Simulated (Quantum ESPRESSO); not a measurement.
## IrRu under changes of volume

One of the cells (13.924 Å³/atom); the others are scaled copies at fixed shape and fractional positions:

```
Ir Ru
1.0
     2.72491    0.00000    0.00000
    -1.36246    2.35984    0.00000
     0.00000    0.00000    4.33070
Ir Ru
1 1
Direct
  0.00000 0.00000 0.50000
  0.66667 0.33333 0.00000
```

The cell comes from a database or a generator and needn't be the stable form of this composition.

```yaml
Program: Quantum ESPRESSO 7.5
Functional: PBEsol
Potentials_or_basis: GBRV 1.5 PBEsol
Cutoff: 612 eV
Density_cutoff: 4898 eV
k_mesh: 11 × 11 × 6
Occupations: fermi-dirac, width 0.05 eV
Spin: no spin polarisation
```

| volume (Å³/atom) | energy over the lowest point (meV/atom) | pressure (GPa) |
| --- | --- | --- |
| 13.089 | 32.04 | 18.1 |
| 13.367 | 8.54 | 9.0 |
| 13.645 | 0.00 | 0.9 |
| 13.924 | 4.74 | -6.3 |
| 14.202 | 21.23 | -12.7 |
| 14.481 | 48.14 | -18.3 |
| 14.759 | ? | ? |

Question: What does the run at 14.759 Å³/atom give?

Answer: Energy over the lowest point 84.25 meV/atom; pressure -23.3 GPa.

Worked out: A Birch-Murnaghan fit of order 3 (a polynomial in V^(-2/3)) to the other rows has its minimum at 13.68 Å³/atom with B0 = V·E''(V) = 369 GPa and B' = 5.0 at fixed shape and positions, which overstates the stiffness. It gives 84.14 meV/atom at 14.759 Å³/atom, against the run's 84.25, and -dE/dV = -23.2 GPa, against -23.3.

Energies are extrapolated to zero smearing.

Time and hardware: 7 timed runs behind this (PBEsol single point; inputs of 2 atoms) needed 13 to 15 s of wall time each (median 14 s), on 2 MPI ranks of Arm Neoverse V2. Launch command: `OMP_NUM_THREADS=1 mpirun -n 2 pw.x -nk 2 -in pw.in > pw.out`. The hosts were shared with other jobs.
